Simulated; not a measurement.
# Bi2WO6: the cell at several levels of theory, part 2 of 2

Plane waves.

## Step 3: Relaxation with r2SCAN

The cell of step 2 is the starting point.

Input file input.yaml:

```yaml
crystal:
  lattice:
    - [5.5673957501, 0.0, 0.0]
    - [0.0, 8.4206617123, 2.8073397475]
    - [0.0, -8.4206617123, 2.8073397475]
  atoms:
    - { symbol: Bi, position: [0.0271392777, 0.7263410946, 0.3780796193] }
    - { symbol: Bi, position: [0.9728607223, 0.3780796193, 0.7263410946] }
    - { symbol: Bi, position: [0.4728607223, 0.2263410946, 0.8780796193] }
    - { symbol: Bi, position: [0.5271392777, 0.8780796193, 0.2263410946] }
    - { symbol: W, position: [0.5, 0.5050294198, 0.5050294198] }
    - { symbol: W, position: [0.0, 0.0050294198, 0.0050294198] }
    - { symbol: O, position: [0.411602812, 0.5300384059, 0.3213497403] }
    - { symbol: O, position: [0.588397188, 0.3213497403, 0.5300384059] }
    - { symbol: O, position: [0.088397188, 0.0300384059, 0.8213497403] }
    - { symbol: O, position: [0.911602812, 0.8213497403, 0.0300384059] }
    - { symbol: O, position: [0.2391997718, 0.185334095, 0.2326279622] }
    - { symbol: O, position: [0.7608002282, 0.2326279622, 0.185334095] }
    - { symbol: O, position: [0.7650281241, 0.0154288405, 0.5157708323] }
    - { symbol: O, position: [0.2349718759, 0.5157708323, 0.0154288405] }
    - { symbol: O, position: [0.7349718759, 0.5154288405, 0.0157708323] }
    - { symbol: O, position: [0.2650281241, 0.0157708323, 0.5154288405] }
    - { symbol: O, position: [0.7391997718, 0.7326279622, 0.685334095] }
    - { symbol: O, position: [0.2608002282, 0.685334095, 0.7326279622] }
kpoints:
  mp_grid: { grid: [4, 4, 4] }
hamiltonian:
  xc: r2scan
scf:
  occupations: { method: fermi_dirac, width: 0.02 }
relax:
  f_tol: 0.005
  cell: {}
output:
  write_density: true
  write_potential: true
  elf: true
  volumetric_format: npy
```

The program printed:

```text
Engine: dft, x86_64-unknown-linux-gnu
Pseudopotentials: kind: paw
Pseudopotential: Bi, paw, valence charge 15, recommended cutoff 500 eV (meta_gga), Bi.paw
Pseudopotential: W, paw, valence charge 14, recommended cutoff 500 eV (meta_gga), W.paw
Pseudopotential: O, paw, valence charge 6, recommended cutoff 500 eV (meta_gga), O.paw
Functional definition: r2SCAN
  parameter k0 = 0.174
  parameter k1 = 0.065
  parameter a1 = 4.9479
  exchange = r2scan_x(k0 = k0, k1 = k1, a1 = a1)
  correlation = r2scan_c
Crystal: 18 atoms, lattice volume = 263.223 Å³
Basis set: ecut = 500 eV, 6677 PW (Γ), exchange–correlation on 180×288×288 points (64 copies of the dense FFT grid, shifted against one another)
Bands: 98, of which v1, the nominal top of the filled ones, is band 80 counted from 1 (79 counted from 0)
Symmetry: 4 space group operations
Space group: Aea2 (ITA 41), of the structure as read, at distance tolerance 6.4e-5 Å
k-points: 21 of 64 (time reversal used)
Non-local potential: Bi, projectors of the file, l = 0: 2, l = 1: 2, l = 2: 2, l = 3: 2
Non-local potential: W, projectors of the file, l = 0: 3, l = 1: 2, l = 2: 2, l = 3: 1
Non-local potential: O, projectors of the file, l = 0: 2, l = 1: 2, l = 2: 1
PAW form: soft (Blöchl's): semilocal exchange-correlation on the pseudo side does not see the compensation charge
PAW frozen core: Bi, regenerated for the run's functional (the file was generated under x = pbe(κ = 0.804, μ = 0.2195149727645171), c = pbe(β = 0.06672455060314922))
PAW frozen core: W, regenerated for the run's functional (the file was generated under x = pbe(κ = 0.804, μ = 0.2195149727645171), c = pbe(β = 0.06672455060314922))
PAW frozen core: O, regenerated for the run's functional (the file was generated under x = pbe(κ = 0.804, μ = 0.2195149727645171), c = pbe(β = 0.06672455060314922))
PAW one-centre angular grid: Bi, 590 points (default); XC on 160 Gauss nodes
PAW one-centre angular grid: W, 590 points (default); XC on 160 Gauss nodes
PAW one-centre angular grid: O, 302 points (default); XC on 160 Gauss nodes
Initial density: superposition of atomic densities (neutral atoms: chi_scale 0, normalization atom), corrected by the library's trained network
Initial wavefunctions: pseudopotential atomic-orbital guess
Functional: x = r2scan, c = r2scan; τ floored in thin density (d = 2e-4 eV/Å³)
SCF iter   1: F=—  HF=-77263.426229 eV  |F-HF|=—  |Δ(HF+E_count)|=         —  Δρ=1.04e-2  dr2=3.11e-1  dr2_τ=9.12e-1  ethr=1.77e-3  ⟨swp⟩=6.0  Hψ=7691  notcnv=0  defer=16
preconditioner: auto → Resta (q_TF=auto, 2.511 Å⁻¹)  ε∞=3.8  [insulator: Δε(μ)=2.762 eV  Ē_g=16.441 eV  σ=0.020 eV  W_gap=1.00  n_scr=72 (ndim 8)  ℏωp=27.5 eV  f_vac=0.044  D(μ)=0.00/eV (n_scr^D=0)  ε∞_Penn≈3.8]
SCF iter   2: F=—  HF=-77263.646926 eV  |F-HF|=—  |Δ(HF+E_count)|=   2.21e-1  Δρ=5.80e-3  dr2=4.39e-2  dr2_τ=1.99e-2  ethr=1.95e-4  ⟨swp⟩=2.4  Hψ=3614  notcnv=0  defer=238
SCF iter   3: F=—  HF=-77263.647892 eV  |F-HF|=—  |Δ(HF+E_count)|=   9.66e-4  Δρ=2.82e-3  dr2=1.48e-2  dr2_τ=1.25e-3  ethr=2.74e-5  ⟨swp⟩=2.0  Hψ=2904  notcnv=0  defer=238
SCF iter   4: F=—  HF=-77263.647949 eV  |F-HF|=—  |Δ(HF+E_count)|=   5.74e-5  Δρ=6.78e-4  dr2=9.88e-4  dr2_τ=1.94e-4  ethr=9.23e-6  ⟨swp⟩=2.0  Hψ=2915  notcnv=0  defer=238
SCF iter   5: F=—  HF=-77263.647300 eV  |F-HF|=—  |Δ(HF+E_count)|=   6.49e-4  Δρ=2.43e-4  dr2=9.74e-5  dr2_τ=1.46e-5  ethr=6.17e-7  ⟨swp⟩=2.0  Hψ=2898  notcnv=0  defer=238
SCF iter   6: F=—  HF=-77263.647710 eV  |F-HF|=—  |Δ(HF+E_count)|=   4.09e-4  Δρ=8.98e-5  dr2=2.25e-5  dr2_τ=1.69e-6  ethr=6.08e-8  ⟨swp⟩=2.0  Hψ=2848  notcnv=0  defer=238
SCF iter   7: F=—  HF=-77263.647711 eV  |F-HF|=—  |Δ(HF+E_count)|=   1.11e-6  Δρ=2.64e-5  dr2=1.68e-6  dr2_τ=2.04e-7  ethr=1.41e-8  ⟨swp⟩=2.0  Hψ=2862  notcnv=0  defer=238
SCF iter   8: F=—  HF=-77263.647711 eV  |F-HF|=—  |Δ(HF+E_count)|=   1.77e-7  Δρ=1.28e-5  dr2=4.26e-7  dr2_τ=4.98e-8  ethr=1.05e-9  ⟨swp⟩=2.0  Hψ=2910  notcnv=0  defer=238
SCF iter   9: F=-77263.647711 eV  HF=-77263.647711 eV  |F-HF|=2.50e-9  |Δ(HF+E_count)|=   2.40e-8  Δρ=3.43e-6  dr2=3.34e-8  dr2_τ=1.20e-9  ethr=6.25e-11  ⟨swp⟩=8.0  Hψ=13882  notcnv=0
SCF 1 converged in 9 iterations: F = -77263.647711 eV  dr2 = 3.34e-8
relax step   1: F+E_penalty+E_count = -77263.64771079 eV  Δ(F+E_penalty+E_count) = +0.000e0 eV  max|allowed force component| = 3.114e-1 eV/Å  Δτ_max = 0.0000 Å  P = -5.081 GPa  Ω = 263.223 Å³  (9 SCF iters, dr2 threshold 1.00e-7 eV, accepted)
[... from here on, the SCF cycles and remarks between the steps are left out ...]
relax step   2: F+E_penalty+E_count = -77263.71415645 eV  Δ(F+E_penalty+E_count) = -6.645e-2 eV  max|allowed force component| = 4.264e-1 eV/Å  Δτ_max = 0.0569 Å  P = +3.214 GPa  Ω = 245.095 Å³  energy of the carried Pulay correction = +9.658e-3 eV  (8 SCF iters, dr2 threshold 1.80e-6 eV, accepted)
relax step   3: F+E_penalty+E_count = -77263.80618997 eV  Δ(F+E_penalty+E_count) = -9.203e-2 eV  max|allowed force component| = 1.697e-1 eV/Å  Δτ_max = 0.0338 Å  P = -0.087 GPa  Ω = 252.906 Å³  energy of the carried Pulay correction = +5.413e-3 eV  (7 SCF iters, dr2 threshold 1.80e-6 eV, accepted)
relax step   4: F+E_penalty+E_count = -77263.81177948 eV  Δ(F+E_penalty+E_count) = -5.590e-3 eV  max|allowed force component| = 1.338e-1 eV/Å  Δτ_max = 0.0120 Å  P = -0.019 GPa  Ω = 252.425 Å³  energy of the carried Pulay correction = +5.670e-3 eV  (6 SCF iters, dr2 threshold 1.80e-6 eV, accepted)
relax step   5: F+E_penalty+E_count = -77263.82121476 eV  Δ(F+E_penalty+E_count) = -9.435e-3 eV  max|allowed force component| = 4.365e-2 eV/Å  Δτ_max = 0.0444 Å  P = -0.016 GPa  Ω = 250.934 Å³  energy of the carried Pulay correction = +6.473e-3 eV  (7 SCF iters, dr2 threshold 1.12e-6 eV, accepted)
relax step   6: F+E_penalty+E_count = -77263.82145154 eV  Δ(F+E_penalty+E_count) = -2.368e-4 eV  max|allowed force component| = 6.176e-2 eV/Å  Δτ_max = 0.0068 Å  P = +0.158 GPa  Ω = 251.009 Å³  energy of the carried Pulay correction = +6.432e-3 eV  (7 SCF iters, dr2 threshold 1.19e-7 eV, accepted)
relax step   7: F+E_penalty+E_count = -77263.82177911 eV  Δ(F+E_penalty+E_count) = -3.276e-4 eV  max|allowed force component| = 1.536e-2 eV/Å  Δτ_max = 0.0022 Å  P = +0.001 GPa  Ω = 251.140 Å³  energy of the carried Pulay correction = +6.361e-3 eV  (5 SCF iters, dr2 threshold 2.43e-7 eV, accepted)
relax step   8: F+E_penalty+E_count = -77263.82175545 eV  Δ(F+E_penalty+E_count) = +2.366e-5 eV  max|allowed force component| = 2.626e-2 eV/Å  Δτ_max = 0.0024 Å  P = -0.049 GPa  Ω = 251.112 Å³  energy of the carried Pulay correction = +6.376e-3 eV  (6 SCF iters, dr2 threshold 1.47e-8 eV, rejected (line search))
relax step   9: F+E_penalty+E_count = -77263.82182484 eV  Δ(F+E_penalty+E_count) = -4.573e-5 eV  max|allowed force component| = 6.898e-3 eV/Å  Δτ_max = 0.0011 Å  P = +0.005 GPa  Ω = 251.089 Å³  energy of the carried Pulay correction = +6.389e-3 eV  (8 SCF iters, accepted)
relax step  10: F+E_penalty+E_count = -77263.82179015 eV  Δ(F+E_penalty+E_count) = +3.469e-5 eV  max|allowed force component| = 9.421e-3 eV/Å  Δτ_max = 0.0012 Å  P = +0.001 GPa  Ω = 251.129 Å³  energy of the carried Pulay correction = +6.367e-3 eV  (6 SCF iters, dr2 threshold 2.97e-9 eV, rejected (line search))
relax step  11: F+E_penalty+E_count = -77263.82181828 eV  Δ(F+E_penalty+E_count) = +6.559e-6 eV  max|allowed force component| = 1.178e-3 eV/Å  Δτ_max = 0.0004 Å  P = -0.001 GPa  Ω = 251.113 Å³  energy of the carried Pulay correction = +6.376e-3 eV  (8 SCF iters, accepted)
relax step  12: F+E_penalty+E_count = -77263.81490420 eV  Δ(F+E_penalty+E_count) = +6.914e-3 eV  max|allowed force component| = 1.374e-3 eV/Å  Δτ_max = 0.0000 Å  P = +0.016 GPa  Ω = 251.113 Å³  stress off target by 1.74e-2 GPa  SCF on the basis re-selected at this cell (its energy is not comparable with the rows above)  (7 SCF iters)
basis re-selected at this cell: Δ(F+E_penalty+E_count) = +6.914e-3 eV, ΔP = +0.017 GPa vs the last step (what re-selecting the basis moved, of the pressure what is left beyond the Pulay correction that the steps carried, after the strain that the cell walked since its last selection, with what the two solves' SCF thresholds leave and, on support functions, any second-order correction that the steps lacked; it is no measure of the basis error at this ecutwfc). The dense FFT grid was sized anew with the basis: this SCF ran on 45×64×64 points, the steps before it on 45×72×72, so part of this shift can come from that change (see relax.cell in the input reference). This SCF's stress stands 1.74e-2 GPa from its target on what of the cell is left free (relax.cell.stress_tol is 5.00e-2 GPa) and its largest allowed force component is 1.37e-3 eV/Å (relax.f_tol is 5.00e-3 eV/Å): within both
SCF converged after 7 iterations
Free energy (F): -77263.814904 eV
Harris-Foulkes:  -77263.814904 eV  (|F-HF|=0.00e0)
Internal energy: -77263.814904 eV  (E = F + TS)
E sigma→0 (E₀):  -77263.814904 eV
Fermi energy:    10.374691 eV
--- Per-component energies (eV) ---
  E_band       = -929.215085
  E_kinetic    = 4209.208455
  E_local      = -11871.326809  (includes V_loc(G=0)·N_el)
  E_nonlocal   = 2831.681966
  E_hartree    = 4027.068901
  E_xc         = -1942.572029
  E_vxc        = -2411.138988  (∫ρ·V_xc dr)
  E_paw        = -61859.137768  (= ΣΔE_a)
  E_vpaw       = -1891.956924  (= ΣTr[D̂ρ^β])
  E_aug_tail   = 0.011403  (compensation charges beyond the density's cutoff)
  E_vtau       = 150.168012  (kinetic-family band-sum trace: ∫τ·v_τ [+ j·A + Jᵃ·Aᵃ] dr)
  E_ewald      = -12660.692023
  E_core_change = 1.943000  (= ΣΔE_core)
  E_smearing   = -0.000000  (= −TS)
  E_closure    = 0.000000  (closes the sum)
  Σ components = -77263.814904   (vs F -77263.814904, Δ=0.00e0)
--- Forces (eV/Å), atoms counted from 1 ---
  atom   1  Bi    -0.00137436    -0.00113207     0.00010714
  atom   2  Bi     0.00137436     0.00113207     0.00010714
  atom   3  Bi     0.00137436    -0.00113207     0.00010714
  atom   4  Bi    -0.00137436     0.00113207     0.00010714
  atom   5  W      0.00000000     0.00000000    -0.00116521
  atom   6  W      0.00000000     0.00000000    -0.00116521
  atom   7  O     -0.00046386    -0.00010593     0.00018124
  atom   8  O      0.00046386     0.00010593     0.00018124
  atom   9  O      0.00046386    -0.00010593     0.00018124
  atom  10  O     -0.00046386     0.00010593     0.00018124
  atom  11  O      0.00095160     0.00024331     0.00072710
  atom  12  O     -0.00095160    -0.00024331     0.00072710
  atom  13  O     -0.00007951    -0.00036468    -0.00043384
  atom  14  O      0.00007951     0.00036468    -0.00043384
  atom  15  O      0.00007951    -0.00036468    -0.00043384
  atom  16  O     -0.00007951     0.00036468    -0.00043384
  atom  17  O      0.00095160    -0.00024331     0.00072710
  atom  18  O     -0.00095160     0.00024331     0.00072710
  max |Σ_I F_I| component: 3.85e-6 eV/Å
--- Stress (GPa, compression-positive) ---
        0.017166       0.000000       0.000000
        0.000000       0.012159       0.000000
        0.000000       0.000000       0.017388
  P = ⅓ Tr σ = 0.0156 GPa (0.156 kbar)
--- Band table (eV; the first three rows and the last of 21) ---
  k-point 0: bands = ["-67.2926", "-67.2919", "-31.0438", "-30.9882", "-30.9877", "-30.9304", "-30.8449", "-30.8373", "-13.5222", "-13.5122", "-13.5054", "-13.2705", "-13.2571", "-13.2475", "-13.2447", "-13.2293", "-13.2179", "-13.2169", "-13.1940", "-13.1799", "-13.1625", "-13.1614", "-13.1592", "-13.1567", "-13.1558", "-13.1511", "-13.1364", "-13.1349", "-10.4511", "-10.0592", "-9.5280", "-9.0154", "-8.9035", "-8.7701", "-8.7120", "-8.6878", "-8.6828", "-8.1446", "-7.9283", "-7.6768", "-0.7765", "-0.5433", "-0.3494", "1.7499", "2.4482", "2.4930", "3.4815", "3.6251", "3.8889", "4.0448", "4.6897", "4.8916", "4.9116", "5.4340", "5.6907", "5.7223", "5.8266", "5.8571", "5.9898", "6.0485", "6.0515", "6.4914", "6.5196", "6.6194", "6.7977", "6.9172", "7.0018", "7.2321", "7.5231", "7.5919", "7.9795", "8.0481", "8.3229", "8.3731", "8.4331", "8.4373", "8.4465", "8.5919", "8.6373", "8.9593", "11.6627", "12.7180", "12.8101", "13.1348", "13.4298", "13.4461", "13.6357", "14.1389", "14.2630", "14.3525", "14.9611", "15.0930", "15.5181", "16.3527", "16.4801", "16.4865", "16.6777", "16.7605"]
[... 3 lines left out ...]
--- Relaxed structure (11 steps of the walk, 9 accepted, 1 SCFs on fresh bases) ---
  F+E_penalty+E_count = -77263.81490420 eV   max|allowed force component| = 1.374e-3 eV/Å   (the final SCF, on the basis selected at the relaxed cell)
  cell:  # Å, volume = 251.1132 Å³
    - [5.495758465410718, 0.0, 0.0]
    - [0.0, 8.280416193419008, 2.7590509370290923]
    - [0.0, -8.280416193419008, 2.7590509370290923]
  atoms:
    - { symbol: Bi, position: [0.02466283772916543, 0.7179205011704795, 0.3714013247671313] }
    - { symbol: Bi, position: [0.9753371622708346, 0.3714013247671313, 0.7179205011704795] }
    - { symbol: Bi, position: [0.47533716227083445, 0.21792050117047945, 0.8714013247671313] }
    - { symbol: Bi, position: [0.5246628377291656, 0.8714013247671313, 0.21792050117047945] }
    - { symbol: W, position: [0.5, 0.5076977282701953, 0.5076977282701953] }
    - { symbol: W, position: [1.947413514597072e-20, 0.007697728270195367, 0.007697728270195367] }
    - { symbol: O, position: [0.42258968418782716, 0.5406800428731768, 0.3265069750827976] }
    - { symbol: O, position: [0.5774103158121728, 0.3265069750827976, 0.5406800428731768] }
    - { symbol: O, position: [0.07741031581217285, 0.04068004287317695, 0.8265069750827975] }
    - { symbol: O, position: [0.9225896841878272, 0.8265069750827975, 0.04068004287317695] }
    - { symbol: O, position: [0.2433964322143259, 0.19454287333203452, 0.2355778554443544] }
    - { symbol: O, position: [0.7566035677856743, 0.2355778554443544, 0.19454287333203452] }
    - { symbol: O, position: [0.7659436796409, 0.008460879633822055, 0.5072118293260085] }
    - { symbol: O, position: [0.23405632035909987, 0.5072118293260085, 0.008460879633822055] }
    - { symbol: O, position: [0.7340563203591001, 0.5084608796338221, 0.0072118293260086674] }
    - { symbol: O, position: [0.26594367964090004, 0.0072118293260086674, 0.5084608796338221] }
    - { symbol: O, position: [0.7433964322143258, 0.7355778554443544, 0.6945428733320345] }
    - { symbol: O, position: [0.2566035677856741, 0.6945428733320345, 0.7355778554443544] }
```

Wall time 22 s (1 × NVIDIA H100 80GB HBM3 with 4 threads of AMD EPYC 7R13 (Zen 3), shared host); peak host memory 1.9 GiB.

Step by step:

```
step  energy change (meV/atom)  largest force (eV/Å)  pressure (GPa)  volume (Å³/atom)
   1                       0.0                0.3114           -5.08            14.623
   2                      -3.7                0.4264            3.21            13.616
   3                      -8.8                0.1697           -0.09            14.050
   4                      -9.1                0.1338           -0.02            14.024
   5                      -9.6                0.0436           -0.02            13.941
   6                      -9.7                0.0618            0.16            13.945
   7                      -9.7                0.0154            0.00            13.952
  8*                      -9.7                0.0263           -0.05            13.951
   9                      -9.7                0.0069            0.01            13.949
 10*                      -9.7                0.0094            0.00            13.952
  11                      -9.7                0.0012            0.00            13.951
  12                      -9.3                0.0014            0.02            13.951
```

A star marks a trial step that the optimiser took back.

Step 12 solves the same cell on a plane-wave basis chosen anew, so the energy can jump there without a move.

The table lists every geometry solved, with passes on a fresh basis, whose energies don't compare exactly with the rows above.

|  | before | after | change |
| --- | --- | --- | --- |
| a (Å) | 5.567 | 5.496 | -1.29 % |
| b (Å) | 16.841 | 16.561 | -1.67 % |
| c (Å) | 5.615 | 5.518 | -1.72 % |
| volume (Å³/atom) | 14.623 | 13.951 | -4.60 % |
| shortest distance (Å) | 1.801 | 1.793 | -0.45 % |
| space group | Aea2 | Aea2 | same |

The maps below are laid out on this run's own conventional cell (a, b, c = 5.496, 16.561, 5.518 Å).

Density in a lattice plane of the grid's cell (edges 16.56 and 5.52 Å, at 0.000 of the third edge), which holds Bi and W.

Values in e/Å³, 6 rows by 12 columns:
```
1.17 0.10 0.03 0.16 2.81 0.08 0.07 0.08 2.81 0.16 0.03 0.10
0.08 0.04 0.34 0.13 0.17 0.79 0.72 0.79 0.17 0.13 0.34 0.04
0.02 0.10 6.62 0.15 0.15 1.48 3.51 1.48 0.15 0.15 6.62 0.10
0.07 0.08 2.81 0.16 0.03 0.10 1.17 0.10 0.03 0.16 2.81 0.08
0.72 0.79 0.17 0.13 0.34 0.04 0.08 0.04 0.34 0.13 0.17 0.79
3.51 1.48 0.15 0.15 6.62 0.10 0.02 0.10 6.62 0.15 0.15 1.48
```
Columns run along the first of these edges and rows up along the second, over one cell in 12 and 6 even steps from the bottom left corner. Atoms in the plane (fractional): Bi at (0.17, 0.46), Bi at (0.67, 0.96), Bi at (0.33, 0.96), Bi at (0.83, 0.46), W at (0.00, 0.99), W at (0.50, 0.49).

ELF in the same plane.

Values, 6 rows by 12 columns:
```
0.32 0.11 0.02 0.09 0.38 0.07 0.04 0.07 0.38 0.09 0.02 0.11
0.05 0.04 0.43 0.06 0.17 0.71 0.27 0.71 0.17 0.06 0.43 0.04
0.01 0.43 0.07 0.15 0.46 0.79 0.00 0.79 0.46 0.15 0.07 0.43
0.04 0.07 0.38 0.09 0.02 0.11 0.32 0.11 0.02 0.09 0.38 0.07
0.27 0.71 0.17 0.06 0.43 0.04 0.05 0.04 0.43 0.06 0.17 0.71
0.00 0.79 0.46 0.15 0.07 0.43 0.01 0.43 0.07 0.15 0.46 0.79
```
Columns run along the first of these edges and rows up along the second, over one cell in 12 and 6 even steps from the bottom left corner. Atoms in the plane (fractional): Bi at (0.17, 0.46), Bi at (0.67, 0.96), Bi at (0.33, 0.96), Bi at (0.83, 0.46), W at (0.00, 0.99), W at (0.50, 0.49).

Both are smooth fields of the valence electrons: close to the nuclei they are not physical.

Outside the cores ELF peaks at 0.85 in the shell around O, 0.6 Å from O; 0.84 beside O, off the lines to its neighbours, 0.6 Å from O; 0.62 beside Bi, off the lines to its neighbours, 1.3 Å from Bi.

## Step 4: All levels compared

The summary covers parts 1 to 2.

| level | a (Å) | b (Å) | c (Å) | volume (Å³/atom) | space group | SCF geometries |
| --- | --- | --- | --- | --- | --- | --- |
| PBE | 5.567 | 16.841 | 5.615 | 14.623 | Aea2 | 18 |
| r2SCAN | 5.496 | 16.561 | 5.518 | 13.951 | Aea2 | 12 |

In words: From the start to the first minimum the volume moved by +5.5 %. The volume runs from r2SCAN (least) to PBE (most), a spread of 4.8 %, or 1.6 % in length if all axes shared it alike.
